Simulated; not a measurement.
# Re: energies, forces and stress near the listed structure, part 2 of 2

How do energy, forces, pressure and gap of Re change under moves of single atoms, swapped elements, other functionals? Each case is one self-consistent run.

DFT PBE, scalar-relativistic, plane waves, PAW. The steps go on from the part before.

### Step 7. One element swapped, cell strained: Re → Au

File input.yaml:

```yaml
crystal:
  lattice:
    - [2.6554118767, 0.0, 0.0]
    - [-1.3277059384, 2.2996541427, 0.0]
    - [0.0, 0.0, 4.2957481075]
  atoms:
    - { symbol: Au, position: [0.33333333, 0.66666667, 0.25] }
    - { symbol: Au, position: [0.66666667, 0.33333333, 0.75] }
basis:
  ecutwfc: 420
kpoints:
  mp_grid: { grid: [18, 18, 10] }
hamiltonian:
  xc: pbe
scf:
  occupations: { method: gaussian, width: 0.1 }
output:
  forces: true
  stress: true
  eigenvalues: true
  populations: true
  write_density: true
  write_potential: true
  elf: true
  volumetric_format: npy
```

Run with:

```
dft run input.yaml --threads 1 --pin off --max-ram 1331MiB --backend cpu --events-out ev --progress --plain --runs-dir out
```

The program printed, cut to the lines that bear on the results:

```text
Warning: RAYON_NUM_THREADS=1 ignored (pool sized by the plan → 1); use --threads N
[...]
Pseudopotentials: kind: paw
Pseudopotential: Au, paw, valence charge 19, recommended cutoff 420 eV (normal), Au.paw
Functional definition: PBE
[...]
Crystal: 2 atoms, lattice volume = 26.232 Å³
Basis set: ecut = 420 eV, 537 PW (Γ), exchange–correlation on 36×36×60 points (8 copies of the dense FFT grid, shifted against one another)
Bands: 23, of which v1, the nominal top of the filled ones, is band 19 counted from 1 (18 counted from 0)
Symmetry: 24 space group operations
Space group: P63/mmc (ITA 194), of the structure as read, at distance tolerance 3.0e-5 Å
k-points: 222 of 3240
[...]
SCF iter   1: F=—  HF=-26296.285959 eV  |F-HF|=—  |Δ(HF+E_count)|=         —  Δρ=4.84e-3  dr2=4.11e-3  ethr=1.77e-3  ⟨swp⟩=4.4  Hψ=19143  notcnv=0
[...]
SCF iter   6: F=-26296.285831 eV  HF=-26296.285831 eV  |F-HF|=1.09e-11  |Δ(HF+E_count)|=  3.78e-10  Δρ=4.65e-7  dr2=2.98e-11  ethr=3.03e-12  ⟨swp⟩=4.8  Hψ=27479  notcnv=0
[...]
SCF converged after 6 iterations
Free energy (F): -26296.285831 eV
[...]
E sigma→0 (E₀):  -26296.284251 eV
Entropy (-TS):   -0.003160 eV (-1.580 meV/atom)
Fermi energy:    29.014892 eV
[...]
--- Forces (eV/Å), atoms counted from 1 ---
  atom   1  Au    -0.00000000    -0.00000000     0.00000000
  atom   2  Au     0.00000000     0.00000000     0.00000000
[...]
--- Stress (GPa, compression-positive) ---
      105.091493       0.000000       0.000000
        0.000000     105.091493       0.000000
        0.000000       0.000000     116.596478
  P = ⅓ Tr σ = 108.9265 GPa (1089.265 kbar)
--- Band table (eV; the first three rows and the last of 222) ---
[... band rows left out ...]
[...]
--- Löwdin populations: 2 sites ---
  site symbol       q [e]
     0     Au     18.7974
     1     Au     18.7974
  spilling = 0.010662 (of n_electrons = 38.000000)
```

Run time: 15 s. Hardware: 1 thread of an x86-64 CPU, shared host; peak memory 0.39 GiB.

By site:

```
atom  Löwdin electrons
 Au1             18.80
 Au2             18.80
```

The Löwdin counts miss 0.41 of the 38 electrons, which the atomic orbitals do not span, so they are no charges.

Density in a lattice plane of the grid's cell (edges 2.66 and 4.30 Å, at 0.333 of the third edge), which holds Au.

Ten even steps from ' ' (0.30 e/Å³) to '@' (14.03 e/Å³):
```
                  ..        
              ..::----::..  
            ..--++**++==::..
          ..::++##%%%%**==::
          ..--++%%@@@@##==::
          ..::++##%%%%**==::
            ..--++**++==::..
              ..::----::..  
                  ..        
                            
                            
                            
                            
  ........                  
  ........                  
  ........                  
                            
                            
                            
                            
```
Columns run along the first of these edges and rows up along the second, over one cell in 14 and 20 even steps from the bottom left corner. Atoms in the plane (fractional): Au at (0.67, 0.75).

ELF in the same plane.

Values, 12 rows by 8 columns:
```
0.26 0.22 0.23 0.30 0.43 0.48 0.47 0.39
0.35 0.24 0.26 0.41 0.56 0.63 0.61 0.52
0.39 0.25 0.28 0.46 0.60 0.73 0.69 0.56
0.35 0.24 0.26 0.41 0.56 0.63 0.61 0.52
0.26 0.22 0.23 0.30 0.43 0.48 0.47 0.39
0.22 0.22 0.22 0.23 0.25 0.27 0.27 0.24
0.26 0.30 0.29 0.25 0.23 0.23 0.23 0.23
0.35 0.42 0.40 0.32 0.24 0.22 0.22 0.25
0.39 0.46 0.44 0.35 0.25 0.22 0.22 0.27
0.35 0.42 0.40 0.32 0.24 0.22 0.22 0.25
0.26 0.30 0.29 0.25 0.23 0.23 0.23 0.23
0.22 0.22 0.22 0.23 0.25 0.27 0.27 0.24
```
Columns run along the first of these edges and rows up along the second, over one cell in 8 and 12 even steps from the bottom left corner. Atoms in the plane (fractional): Au at (0.67, 0.75).

Both are smooth fields of the valence electrons: close to the nuclei they are not physical.

### Step 8. Substitution of an element, cell strained: Re → Au, first probe

The change: Au takes all sites of Re, and lengths are scaled by 0.940 as a first guess of the size; strain xx, yy, zz, yz, xz, xy = +0.9, +0.9, -8.1, +0.0, +0.0, +0.0 %.

File input.yaml:

```yaml
crystal:
  lattice:
    - [2.6245697687, 0.0, 0.0]
    - [-1.3122848844, 2.2729440937, 0.0]
    - [0.0, 0.0, 3.8672292386]
  atoms:
    - { symbol: Au, position: [0.33333333, 0.66666667, 0.25] }
    - { symbol: Au, position: [0.66666667, 0.33333333, 0.75] }
basis:
  ecutwfc: 420
kpoints:
  mp_grid: { grid: [9, 9, 6] }
hamiltonian:
  xc: pbe
scf:
  occupations: { method: gaussian, width: 0.1 }
output:
  forces: true
  stress: true
  eigenvalues: true
```

Run with:

```
dft run input.yaml --threads 1 --pin off --max-ram 1331MiB --backend cpu --events-out ev --progress --plain --runs-dir out
```

The program printed, cut to the lines that bear on the results:

```text
Warning: RAYON_NUM_THREADS=1 ignored (pool sized by the plan → 1); use --threads N
[...]
Pseudopotentials: kind: paw
Pseudopotential: Au, paw, valence charge 19, recommended cutoff 420 eV (normal), Au.paw
Functional definition: PBE
[...]
Crystal: 2 atoms, lattice volume = 23.070 Å³
Basis set: ecut = 420 eV, 463 PW (Γ), exchange–correlation on 36×36×54 points (8 copies of the dense FFT grid, shifted against one another)
Bands: 23, of which v1, the nominal top of the filled ones, is band 19 counted from 1 (18 counted from 0)
Symmetry: 24 space group operations
Space group: P63/mmc (ITA 194), of the structure as read, at distance tolerance 2.8e-5 Å
k-points: 48 of 486
[...]
SCF iter   1: F=—  HF=-26292.777076 eV  |F-HF|=—  |Δ(HF+E_count)|=         —  Δρ=9.31e-3  dr2=1.24e-2  ethr=1.77e-3  ⟨swp⟩=4.6  Hψ=4262  notcnv=0
[...]
SCF iter   6: F=-26292.773279 eV  HF=-26292.773279 eV  |F-HF|=1.46e-11  |Δ(HF+E_count)|=   2.34e-9  Δρ=6.59e-7  dr2=2.81e-11  ethr=1.78e-11  ⟨swp⟩=2.4  Hψ=3597  notcnv=0
[...]
SCF converged after 6 iterations
Free energy (F): -26292.773279 eV
[...]
E sigma→0 (E₀):  -26292.771996 eV
Entropy (-TS):   -0.002567 eV (-1.284 meV/atom)
Fermi energy:    34.299528 eV
[...]
--- Forces (eV/Å), atoms counted from 1 ---
  atom   1  Au    -0.00000000     0.00000000     0.00000000
  atom   2  Au     0.00000000    -0.00000000     0.00000000
[...]
--- Stress (GPa, compression-positive) ---
      199.191585      -0.000000       0.000000
       -0.000000     199.191585       0.000000
        0.000000       0.000000     278.521171
  P = ⅓ Tr σ = 225.6348 GPa (2256.348 kbar)
--- Band table (eV; the first three rows and the last of 48) ---
  k-point 0: bands = ["-73.2561", "-73.1242", "-25.4997", "-24.6261", "-24.6261", "-24.3911", "-24.3911", "-24.2786", "19.2102", "22.0943", "26.4713", "26.4713", "27.2935", "27.2935", "27.4669", "27.4669", "27.5503", "31.1731", "31.1731", "32.3908", "41.4072", "46.7105", "50.8200"]
[...]
```

Run time: 3 s. Hardware: 1 thread of an x86-64 CPU, shared host; peak memory 0.31 GiB.

### Step 9. One element swapped, cell strained: Re → Au

Changes to input.yaml since step 8:

```diff
@@ -11,3 +11,3 @@
 kpoints:
-  mp_grid: { grid: [9, 9, 6] }
+  mp_grid: { grid: [18, 18, 12] }
 hamiltonian:
@@ -20 +20,2 @@
   eigenvalues: true
+  populations: true
```

Run with:

```
dft run input.yaml --threads 1 --pin off --max-ram 1331MiB --backend cpu --events-out ev --progress --plain --runs-dir out
```

The program printed, cut to the lines that bear on the results:

```text
Warning: RAYON_NUM_THREADS=1 ignored (pool sized by the plan → 1); use --threads N
[...]
Pseudopotentials: kind: paw
Pseudopotential: Au, paw, valence charge 19, recommended cutoff 420 eV (normal), Au.paw
Functional definition: PBE
[...]
Crystal: 2 atoms, lattice volume = 23.070 Å³
Basis set: ecut = 420 eV, 463 PW (Γ), exchange–correlation on 36×36×54 points (8 copies of the dense FFT grid, shifted against one another)
Bands: 23, of which v1, the nominal top of the filled ones, is band 19 counted from 1 (18 counted from 0)
Symmetry: 24 space group operations
Space group: P63/mmc (ITA 194), of the structure as read, at distance tolerance 2.8e-5 Å
k-points: 259 of 3888
[...]
SCF iter   1: F=—  HF=-26292.758750 eV  |F-HF|=—  |Δ(HF+E_count)|=         —  Δρ=8.44e-3  dr2=1.07e-2  ethr=1.77e-3  ⟨swp⟩=4.6  Hψ=22943  notcnv=0
[...]
SCF iter   6: F=-26292.755723 eV  HF=-26292.755723 eV  |F-HF|=1.09e-11  |Δ(HF+E_count)|=  1.78e-10  Δρ=7.69e-7  dr2=2.95e-11  ethr=1.07e-11  ⟨swp⟩=1.7  Hψ=18564  notcnv=0
[...]
SCF converged after 6 iterations
Free energy (F): -26292.755723 eV
[...]
E sigma→0 (E₀):  -26292.754400 eV
Entropy (-TS):   -0.002646 eV (-1.323 meV/atom)
Fermi energy:    34.061795 eV
[...]
--- Forces (eV/Å), atoms counted from 1 ---
  atom   1  Au     0.00000000    -0.00000000     0.00000000
  atom   2  Au    -0.00000000     0.00000000     0.00000000
[...]
--- Stress (GPa, compression-positive) ---
      201.435057      -0.000000       0.000000
       -0.000000     201.435057       0.000000
        0.000000       0.000000     275.284188
  P = ⅓ Tr σ = 226.0514 GPa (2260.514 kbar)
--- Band table (eV; the first three rows and the last of 259) ---
[... band rows left out ...]
[...]
--- Löwdin populations: 2 sites ---
  site symbol       q [e]
     0     Au     18.7902
     1     Au     18.7902
  spilling = 0.011040 (of n_electrons = 38.000000)
```

It took 16 s on 1 thread of an x86-64 CPU, shared host; peak memory 0.39 GiB.

Per atom:

| atom | Löwdin electrons |
| --- | --- |
| Au1 | 18.79 |
| Au2 | 18.79 |

The Löwdin counts miss 0.42 of the 38 electrons, which the atomic orbitals do not span, so they are no charges.

### Step 10. Another functional, on a distorted cell: r2SCAN

The change: strain xx, yy, zz, yz, xz, xy = +3.5, +3.5, +2.0, +0.0, +0.0, +0.0 %.

File input.yaml:

```yaml
crystal:
  lattice:
    - [2.8614041643, 0.0, 0.0]
    - [-1.4307020822, 2.4780486968, 0.0]
    - [0.0, 0.0, 4.5618850327]
  atoms:
    - { symbol: Re, position: [0.33333333, 0.66666667, 0.25] }
    - { symbol: Re, position: [0.66666667, 0.33333333, 0.75] }
basis:
  ecutwfc: 500
kpoints:
  mp_grid: { grid: [18, 18, 10] }
hamiltonian:
  xc: r2scan
scf:
  occupations: { method: gaussian, width: 0.1 }
output:
  forces: true
  stress: true
  eigenvalues: true
  populations: true
```

Run with:

```
dft run input.yaml --threads 1 --pin off --max-ram 1331MiB --backend cpu --events-out ev --progress --plain --runs-dir out
```

The program printed, cut to the lines that bear on the results:

```text
Warning: RAYON_NUM_THREADS=1 ignored (pool sized by the plan → 1); use --threads N
[...]
Pseudopotentials: kind: paw
Pseudopotential: Re, paw, valence charge 15, recommended cutoff 500 eV (meta_gga), Re.paw
Functional definition: r2SCAN
[...]
Crystal: 2 atoms, lattice volume = 32.347 Å³
Basis set: ecut = 500 eV, 833 PW (Γ), exchange–correlation on 96×96×144 points (64 copies of the dense FFT grid, shifted against one another)
Bands: 19, of which v1, the nominal top of the filled ones, is band 15 counted from 1 (14 counted from 0)
Symmetry: 24 space group operations
Space group: P63/mmc (ITA 194), of the structure as read, at distance tolerance 3.2e-5 Å
k-points: 222 of 3240
[...]
SCF iter   1: F=—  HF=-21761.289548 eV  |F-HF|=—  |Δ(HF+E_count)|=         —  Δρ=8.87e-3  dr2=1.14e-2  dr2_τ=1.23e-1  ethr=1.77e-3  ⟨swp⟩=5.2  Hψ=19575  notcnv=0
[...]
SCF converged after 6 iterations
Free energy (F): -21761.321870 eV
[...]
E sigma→0 (E₀):  -21761.317247 eV
Entropy (-TS):   -0.009245 eV (-4.622 meV/atom)
Fermi energy:    21.238417 eV
[...]
--- Forces (eV/Å), atoms counted from 1 ---
  atom   1  Re     0.00000000     0.00000000     0.00000000
  atom   2  Re    -0.00000000    -0.00000000     0.00000000
[...]
--- Stress (GPa, compression-positive) ---
      -31.532868       0.000000       0.000000
       -0.000000     -31.532868       0.000000
        0.000000       0.000000     -26.906354
  P = ⅓ Tr σ = -29.9907 GPa (-299.907 kbar)
--- Band table (eV; the first three rows and the last of 222) ---
  k-point 0: bands = ["-60.5390", "-60.4438", "-22.2397", "-21.4376", "-21.4376", "-21.2895", "-21.2895", "-21.2360", "11.5514", "15.0295", "19.8713", "19.8713", "20.0153", "20.6484", "20.6484", "21.3779", "21.3779", "21.7477", "24.3838"]
[...]
--- Löwdin populations: 2 sites ---
  site symbol       q [e]
     0     Re     14.8258
     1     Re     14.8258
  spilling = 0.011615 (of n_electrons = 30.000000)
```

Wall time 32 s (1 thread of an x86-64 CPU, shared host); peak memory 0.51 GiB.

By site:

| atom | Löwdin electrons |
| --- | --- |
| Re1 | 14.83 |
| Re2 | 14.83 |

The Löwdin counts miss 0.35 of the 30 electrons, which the atomic orbitals do not span, so they are no charges.

### Step 11. Summary of results

This closing draws on all 2 parts.

| step | case | energy (meV/atom) | pressure (GPa) | largest force (eV/Å) | gap on the mesh (eV) |
| --- | --- | --- | --- | --- | --- |
| 2 | a single atom displaced | +0.0 | 4.8 | 0.92 | 0.00 |
| 7 | one element swapped, cell strained: Re → Au | n/a | 108.9 | 0.00 | 0.00 |
| 9 | one element swapped, cell strained: Re → Au | n/a | 226.1 | 0.00 | 0.00 |
| 10 | another functional, on a distorted cell: r2SCAN | n/a | -30.0 | 0.00 | 0.00 |

Energies are counted from step 2, with the smearing taken to zero. Other atoms or functionals have another zero of energy (n/a). A gap of 0.00 means none on the mesh at this level.

**Reading.** Spin-orbit coupling is left out for Au, Re.
